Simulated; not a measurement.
# As4S: what a guessed cell relaxes into, part 3 of 3

The task: take a trial cell of As4S to zero force and stress.

DFT PBE, scalar-relativistic, plane waves, PAW. Earlier steps stand in the parts before.

**4. Relaxation on the finer mesh**

The end of the coarse run is made exact in the group found at a tolerance of 0.06 Å and reduced to its primitive cell.

File input.yaml:

```yaml
crystal:
  lattice:
    - [-2.9884063491, 2.9884063491, 2.9884063491]
    - [2.9884063491, -2.9884063491, 2.9884063491]
    - [2.9884063491, 2.9884063491, -2.9884063491]
  atoms:
    - { symbol: As, position: [0.0, 0.0, 0.5] }
    - { symbol: As, position: [0.5, 0.0, 0.0] }
    - { symbol: As, position: [0.0, 0.5, 0.0] }
    - { symbol: As, position: [0.5, 0.5, 0.5] }
    - { symbol: S, position: [0.0, 0.0, 0.0] }
basis:
  ecutwfc: 420
kpoints:
  mp_grid: { grid: [10, 10, 10] }
hamiltonian:
  xc: pbe
scf:
  occupations: { method: gaussian, width: 0.1 }
output:
  forces: true
  stress: true
  eigenvalues: true
relax:
  adjacent_minimum: "off"
  f_tol: 0.01
  max_steps: 80
  cell: { stress_tol: 0.05 }
```

On the command line:

```
$ dft run input.yaml --threads 1 --pin off --max-ram 2560MiB --backend cpu --events-out ev --progress --plain --runs-dir out
```

The program printed:

```text
Warning: RAYON_NUM_THREADS=1 ignored (pool sized by the plan → 1); use --threads N
Engine: dft, x86_64-unknown-linux-gnu
Pseudopotentials: kind: paw
Pseudopotential: As, paw, valence charge 15, recommended cutoff 420 eV (normal), As.paw
Pseudopotential: S, paw, valence charge 6, recommended cutoff 420 eV (normal), S.paw
Functional definition: PBE
  parameter kappa = 0.804
  parameter beta = 0.06672455060314922
  exchange = pbe_x(kappa = kappa, mu = beta*pi^2/3)
  correlation = pbe_c(beta = beta)
Crystal: 5 atoms, lattice volume = 106.753 Å³
Basis set: ecut = 420 eV, 2093 PW (Γ), exchange–correlation on 72×72×72 points (8 copies of the dense FFT grid, shifted against one another)
Bands: 40, of which v1, the nominal top of the filled ones, is band 33 counted from 1 (32 counted from 0)
Symmetry: 48 space group operations
Space group: Im-3m (ITA 229), of the structure as read, at distance tolerance 4.7e-5 Å
k-points: 47 of 1000
Non-local potential: As, projectors of the file, l = 0: 2, l = 1: 2, l = 2: 3, l = 3: 1
Non-local potential: S, projectors of the file, l = 0: 2, l = 1: 2, l = 2: 2
PAW form: soft (Blöchl's): semilocal exchange-correlation on the pseudo side does not see the compensation charge
PAW one-centre angular grid: As, 590 points (default); XC on 64 Gauss nodes
PAW one-centre angular grid: S, 110 points (default); XC on 64 Gauss nodes
Initial density: superposition of atomic densities (neutral atoms: chi_scale 0, normalization atom), corrected by the library's trained network
Initial wavefunctions: pseudopotential atomic-orbital guess
Functional: x = pbe(κ = 0.804, μ = 0.2195149727645171), c = pbe(β = 0.06672455060314922)
SCF iter   1: F=—  HF=-20323.851950 eV  |F-HF|=—  |Δ(HF+E_count)|=         —  Δρ=4.00e-3  dr2=3.93e-2  ethr=1.77e-3  ⟨swp⟩=5.9  Hψ=7117  notcnv=0
preconditioner: auto → LDOS  [metal: Δε(μ)=0.047 eV  Ē_g=8.829 eV  σ=0.100 eV  W_gap=0.25  n_scr=18 (ndim 8)  ℏωp=18.3 eV  f_vac=0.023  D(μ)=3.48/eV (n_scr^D=18)  β→1.0]
SCF iter   2: F=—  HF=-20323.842770 eV  |F-HF|=—  |Δ(HF+E_count)|=   9.18e-3  Δρ=6.86e-4  dr2=3.13e-4  ethr=5.96e-5  ⟨swp⟩=2.0  Hψ=2608  notcnv=0
SCF iter   3: F=—  HF=-20323.842905 eV  |F-HF|=—  |Δ(HF+E_count)|=   1.35e-4  Δρ=2.03e-4  dr2=7.38e-5  ethr=4.74e-7  ⟨swp⟩=2.0  Hψ=3363  notcnv=0
SCF iter   4: F=—  HF=-20323.842810 eV  |F-HF|=—  |Δ(HF+E_count)|=   9.48e-5  Δρ=6.83e-5  dr2=2.80e-6  ethr=1.12e-7  ⟨swp⟩=2.0  Hψ=3363  notcnv=0
SCF iter   5: F=—  HF=-20323.842795 eV  |F-HF|=—  |Δ(HF+E_count)|=   1.49e-5  Δρ=1.32e-5  dr2=1.42e-7  ethr=4.24e-9  ⟨swp⟩=2.0  Hψ=3362  notcnv=0
SCF iter   6: F=-20323.842795 eV  HF=-20323.842795 eV  |F-HF|=1.01e-9  |Δ(HF+E_count)|=   1.17e-7  Δρ=2.59e-6  dr2=8.15e-9  ethr=1.52e-10  ⟨swp⟩=7.7  Hψ=7231  notcnv=0
SCF 1 converged in 6 iterations: F = -20323.842795 eV  dr2 = 8.15e-9
relax step   1: F+E_penalty+E_count = -20323.84279523 eV  Δ(F+E_penalty+E_count) = +0.000e0 eV  max|allowed force component| = 3.543e-30 eV/Å  Δτ_max = 0.0000 Å  P = +0.801 GPa  Ω = 106.753 Å³  (6 SCF iters, dr2 threshold 1.00e-7 eV, accepted)
Crystal: 5 atoms, lattice volume = 108.363 Å³
Basis set: ecut = 420 eV, 2123 PW (Γ), exchange–correlation on 72×72×72 points (8 copies of the dense FFT grid, shifted against one another)
Initial density: handed on by an earlier stage of this run
Initial wavefunctions: those handed on with the density
iter 1 solved again at ethr=3.17e-7 eV; its pass at ethr=3.10e-3 eV (dr2=2.09e-4 eV) is discarded
SCF iter   1: F=—  HF=-20323.845446 eV  |F-HF|=—  |Δ(HF+E_count)|=         —  Δρ=2.88e-4  dr2=1.26e-4  ethr=3.17e-7  ⟨swp⟩=2.6  Hψ=8306  notcnv=0
preconditioner: auto → LDOS  [metal: Δε(μ)=0.044 eV  Ē_g=8.756 eV  σ=0.100 eV  W_gap=0.23  n_scr=18 (ndim 8)  ℏωp=18.2 eV  f_vac=0.026  D(μ)=3.77/eV (n_scr^D=18)  β→1.0]
SCF iter   2: F=—  HF=-20323.845439 eV  |F-HF|=—  |Δ(HF+E_count)|=   6.28e-6  Δρ=9.15e-5  dr2=1.02e-5  ethr=1.91e-7  ⟨swp⟩=2.0  Hψ=3344  notcnv=0
SCF iter   3: F=—  HF=-20323.845449 eV  |F-HF|=—  |Δ(HF+E_count)|=   9.07e-6  Δρ=4.48e-5  dr2=3.02e-6  ethr=1.55e-8  ⟨swp⟩=2.0  Hψ=3436  notcnv=0
SCF iter   4: F=-20323.845442 eV  HF=-20323.845442 eV  |F-HF|=1.76e-7  |Δ(HF+E_count)|=   7.00e-6  Δρ=1.21e-5  dr2=1.05e-7  ethr=7.58e-10  ⟨swp⟩=3.0  Hψ=7871  notcnv=0
SCF 2 converged in 4 iterations: F = -20323.845442 eV  dr2 = 1.05e-7
relax step   2: F+E_penalty+E_count = -20323.84544168 eV  Δ(F+E_penalty+E_count) = -2.646e-3 eV  max|allowed force component| = 8.835e-30 eV/Å  Δτ_max = 0.0000 Å  P = -0.219 GPa  Ω = 108.363 Å³  energy of the carried Pulay correction = -2.064e-4 eV  (4 SCF iters, dr2 threshold 5.00e-7 eV, accepted)
Crystal: 5 atoms, lattice volume = 108.013 Å³
iter 1 solved again at ethr=1.29e-8 eV; its pass at ethr=3.10e-3 eV (dr2=8.55e-6 eV) is discarded
SCF iter   1: F=—  HF=-20323.845747 eV  |F-HF|=—  |Δ(HF+E_count)|=         —  Δρ=6.24e-5  dr2=5.10e-6  ethr=1.29e-8  ⟨swp⟩=2.5  Hψ=8112  notcnv=0
preconditioner: auto → LDOS  [metal: Δε(μ)=0.044 eV  Ē_g=8.774 eV  σ=0.100 eV  W_gap=0.24  n_scr=18 (ndim 8)  ℏωp=18.2 eV  f_vac=0.023  D(μ)=3.75/eV (n_scr^D=18)  β→1.0]
SCF iter   2: F=—  HF=-20323.845731 eV  |F-HF|=—  |Δ(HF+E_count)|=   1.58e-5  Δρ=1.72e-5  dr2=3.58e-7  ethr=7.72e-9  ⟨swp⟩=2.8  Hψ=3456  notcnv=0
SCF iter   3: F=—  HF=-20323.845731 eV  |F-HF|=—  |Δ(HF+E_count)|=   3.08e-7  Δρ=8.29e-6  dr2=1.02e-7  ethr=1.82e-10  ⟨swp⟩=5.1  Hψ=7870  notcnv=0
SCF iter   4: F=-20323.845731 eV  HF=-20323.845731 eV  |F-HF|=1.01e-8  |Δ(HF+E_count)|=   2.48e-7  Δρ=2.84e-6  dr2=6.20e-9  ethr=1.54e-10  ⟨swp⟩=4.0  Hψ=6716  notcnv=0
SCF 3 converged in 4 iterations: F = -20323.845731 eV  dr2 = 6.20e-9
relax step   3: F+E_penalty+E_count = -20323.84573125 eV  Δ(F+E_penalty+E_count) = -2.896e-4 eV  max|allowed force component| = 9.508e-29 eV/Å  Δτ_max = 0.0000 Å  P = -0.004 GPa  Ω = 108.013 Å³  energy of the carried Pulay correction = -1.618e-4 eV  (4 SCF iters, dr2 threshold 1.20e-7 eV, accepted)
Initial wavefunctions: pseudopotential atomic-orbital guess (no wavefunctions were taken with the density)
iter 1 solved again at ethr=2.19e-8 eV; its pass at ethr=3.10e-3 eV (dr2=1.44e-5 eV) is discarded
SCF iter   1: F=—  HF=-20323.845903 eV  |F-HF|=—  |Δ(HF+E_count)|=         —  Δρ=1.11e-5  dr2=1.84e-8  ethr=2.19e-8  ⟨swp⟩=3.0  Hψ=11333  notcnv=0
SCF iter   2: F=—  HF=-20323.845888 eV  |F-HF|=—  |Δ(HF+E_count)|=   1.52e-5  Δρ=2.63e-6  dr2=6.75e-9  ethr=2.79e-11  ⟨swp⟩=2.1  Hψ=3477  notcnv=0
SCF iter   3: F=—  HF=-20323.845888 eV  |F-HF|=—  |Δ(HF+E_count)|=   3.31e-8  Δρ=1.05e-6  dr2=4.60e-10  ethr=1.02e-11  ⟨swp⟩=2.0  Hψ=3453  notcnv=0
SCF iter   4: F=—  HF=-20323.845888 eV  |F-HF|=—  |Δ(HF+E_count)|=   6.02e-9  Δρ=2.26e-7  dr2=6.22e-11  ethr=1.00e-12  ⟨swp⟩=2.0  Hψ=3436  notcnv=0
SCF iter   5: F=-20323.845888 eV  HF=-20323.845888 eV  |F-HF|=3.64e-12  |Δ(HF+E_count)|=  9.46e-11  Δρ=4.44e-8  dr2=3.00e-12  ethr=1.00e-12  ⟨swp⟩=4.0  Hψ=6024  notcnv=0
SCF 4 converged in 5 iterations: F = -20323.845888 eV  dr2 = 3.00e-12
relax step   4: F+E_penalty+E_count = -20323.84588804 eV  Δ(F+E_penalty+E_count) = -1.568e-4 eV  max|allowed force component| = 9.756e-30 eV/Å  Δτ_max = 0.0000 Å  P = -0.003 GPa  Ω = 108.013 Å³  stress off target by 3.41e-3 GPa  SCF on the basis re-selected at this cell (its energy is not comparable with the rows above)  (5 SCF iters)
basis re-selected at this cell: Δ(F+E_penalty+E_count) = -1.568e-4 eV, ΔP = +0.001 GPa vs the last step (what re-selecting the basis moved, of the pressure what is left beyond the Pulay correction that the steps carried, after the strain that the cell walked since its last selection, with what the two solves' SCF thresholds leave and, on support functions, any second-order correction that the steps lacked; it is no measure of the basis error at this ecutwfc). This SCF's stress stands 3.41e-3 GPa from its target on what of the cell is left free (relax.cell.stress_tol is 5.00e-2 GPa) and its largest allowed force component is 9.76e-30 eV/Å (relax.f_tol is 1.00e-2 eV/Å): within both
SCF converged after 5 iterations
Free energy (F): -20323.845888 eV
Harris-Foulkes:  -20323.845888 eV  (|F-HF|=3.64e-12)
Internal energy: -20323.827149 eV  (E = F + TS)
E sigma→0 (E₀):  -20323.836519 eV
Entropy (-TS):   -0.018739 eV (-3.748 meV/atom)
Fermi energy:    9.489855 eV
--- Per-component energies (eV) ---
  E_band       = -982.801583
  E_kinetic    = 512.451545
  E_local      = -7032.767360  (includes V_loc(G=0)·N_el)
  E_nonlocal   = -2655.238301
  E_hartree    = 3832.004609
  E_xc         = -412.276469
  E_vxc        = -401.882729  (∫ρ·V_xc dr)
  E_paw        = -7936.215915  (= ΣΔE_a)
  E_vpaw       = 930.626141  (= ΣTr[D̂ρ^β])
  E_aug_tail   = 0.000024  (compensation charges beyond the density's cutoff)
  E_ewald      = -6631.785281
  E_smearing   = -0.018739  (= −TS)
  E_closure    = -0.000000  (closes the sum)
  Σ components = -20323.845888   (vs F -20323.845888, Δ=0.00e0)
--- Forces (eV/Å), atoms counted from 1 ---
  atom   1  As    -0.00000000     0.00000000    -0.00000000
  atom   2  As     0.00000000    -0.00000000    -0.00000000
  atom   3  As     0.00000000    -0.00000000     0.00000000
  atom   4  As    -0.00000000     0.00000000     0.00000000
  atom   5  S     -0.00000000     0.00000000     0.00000000
  max |Σ_I F_I| component: 1.96e-29 eV/Å
--- Stress (GPa, compression-positive) ---
       -0.003407      -0.000000      -0.000000
        0.000000      -0.003407       0.000000
        0.000000       0.000000      -0.003407
  P = ⅓ Tr σ = -0.0034 GPa (-0.034 kbar)
--- Band table (eV; the first three rows and the last of 47) ---
  k-point 0: bands = ["-26.6914", "-26.6746", "-26.6746", "-26.6746", "-26.6684", "-26.6684", "-26.6506", "-26.6506", "-26.6506", "-26.6318", "-26.6318", "-26.6318", "-26.5754", "-26.5754", "-26.5589", "-26.5589", "-26.5589", "-26.5503", "-26.5503", "-26.5503", "-6.4954", "-0.6983", "-0.0016", "-0.0016", "-0.0016", "2.3155", "2.3155", "2.3155", "6.0770", "6.0770", "6.0770", "10.5606", "10.5606", "10.5606", "11.9954", "11.9954", "13.8855", "14.5956", "14.5956", "14.5956"]
  k-point 1: bands = ["-26.6910", "-26.6749", "-26.6746", "-26.6745", "-26.6679", "-26.6674", "-26.6510", "-26.6502", "-26.6502", "-26.6326", "-26.6321", "-26.6321", "-26.5749", "-26.5749", "-26.5593", "-26.5589", "-26.5589", "-26.5511", "-26.5506", "-26.5506", "-6.4494", "-0.8847", "-0.1934", "-0.1574", "-0.0432", "2.3289", "2.6095", "2.7780", "6.0896", "6.0941", "6.2590", "10.2419", "10.2671", "10.5944", "12.1881", "12.2609", "13.4480", "14.0342", "14.4095", "14.4282"]
  k-point 2: bands = ["-26.6896", "-26.6760", "-26.6746", "-26.6745", "-26.6666", "-26.6646", "-26.6523", "-26.6491", "-26.6491", "-26.6349", "-26.6330", "-26.6328", "-26.5737", "-26.5733", "-26.5604", "-26.5586", "-26.5586", "-26.5531", "-26.5513", "-26.5512", "-6.3197", "-1.4569", "-0.4673", "-0.3485", "-0.1463", "2.3634", "3.3274", "3.7608", "6.1579", "6.1629", "6.7800", "9.5296", "9.5862", "10.6162", "12.3563", "12.6863", "12.7225", "13.1405", "13.5413", "14.2012"]
  k-point 46: bands = ["-26.6823", "-26.6823", "-26.6823", "-26.6674", "-26.6648", "-26.6648", "-26.6648", "-26.6446", "-26.6446", "-26.6446", "-26.6276", "-26.6276", "-26.5675", "-26.5675", "-26.5675", "-26.5618", "-26.5618", "-26.5618", "-26.5455", "-26.5455", "-5.3377", "-2.4167", "-2.4167", "-2.4167", "2.1312", "4.1049", "4.1049", "6.9880", "6.9880", "6.9880", "7.1643", "7.1643", "7.1643", "8.4882", "12.4303", "12.4303", "12.4303", "13.4529", "13.4529", "13.4529"]
--- Relaxed structure (3 steps of the walk, 3 accepted, 1 SCFs on fresh bases) ---
  F+E_penalty+E_count = -20323.84588804 eV   max|allowed force component| = 9.756e-30 eV/Å   (the final SCF, on the basis selected at the relaxed cell)
  cell:  # Å, volume = 108.0130 Å³
    - [-3.000119975085191, 3.000119975085191, 3.000119975085191]
    - [3.000119975085191, -3.000119975085191, 3.000119975085191]
    - [3.000119975085191, 3.000119975085191, -3.000119975085191]
  atoms:
    - { symbol: As, position: [0.0, 0.0, 0.49999999999999994] }
    - { symbol: As, position: [0.49999999999999994, 0.0, 0.0] }
    - { symbol: As, position: [0.0, 0.49999999999999994, 0.0] }
    - { symbol: As, position: [0.49999999999999994, 0.49999999999999994, 0.49999999999999994] }
    - { symbol: S, position: [1.342640050290829e-37, 2.5845820967647413e-36, 2.618148098021539e-36] }
```

Run time: 42 s. Hardware: 1 thread of Intel Xeon at 2.70GHz, shared host; peak memory 0.48 GiB.

Relaxation path:

```
step  E - E(step 1) (eV/cell)  largest force component (eV/Å)  pressure (GPa)  volume (Å³)
   1                   0.0000                          0.0000            0.80       106.75
   2                  -0.0026                          0.0000           -0.22       108.36
   3                  -0.0029                          0.0000            0.00       108.01
   4                  -0.0031                          0.0000            0.00       108.01
```

Step 1 is the start. Step 4 repeats the geometry before it on a plane-wave basis chosen anew for that cell, so its energy need not be comparable with the rows above.

Lengths and angles in the start's conventional setting:

|  | before | after | change |
| --- | --- | --- | --- |
| a (Å) | 5.977 | 6.000 | +0.4 % |
| b (Å) | 5.977 | 6.000 | +0.4 % |
| c (Å) | 5.977 | 6.000 | +0.4 % |
| volume (Å³/atom) | 21.35 | 21.60 | +1.2 % |
| shortest distance (Å) | 2.588 | 2.598 | +0.4 % |
| space group (0.01 Å) | Im-3m | Im-3m | same |

The run keeps the 48 symmetry operations of the start, so it could not have lowered the symmetry.

**5. What came out**

This closing draws on all 3 parts. Changes of volume or cell count from the first structure of part 1.

```
                              quantity                                                                      value
symmetry at the end (tolerance 0.05 Å)                                                space group Im-3m (No. 229)
                     conventional cell  a = 6.000 Å, b = 6.000 Å, c = 6.000 Å, α = 90.00°, β = 90.00°, γ = 90.00°
                                volume                                                              21.60 Å³/atom
              energy over the elements                                                              +0.55 eV/atom
                       gap on the mesh                                                               none (metal)
```

In words: The symmetry goes from space group I-43m (No. 217) to space group Im-3m (No. 229), and the volume per atom shrinks by 32.0 % from the first guess. With a positive formation energy it can't be a ground state. No finished test with a distortion of lower symmetry is shown, so the end may be a saddle point. Where forces pass 15 eV/Å atoms stand far too close, the PAW spheres overlap strongly and those numbers are rough.
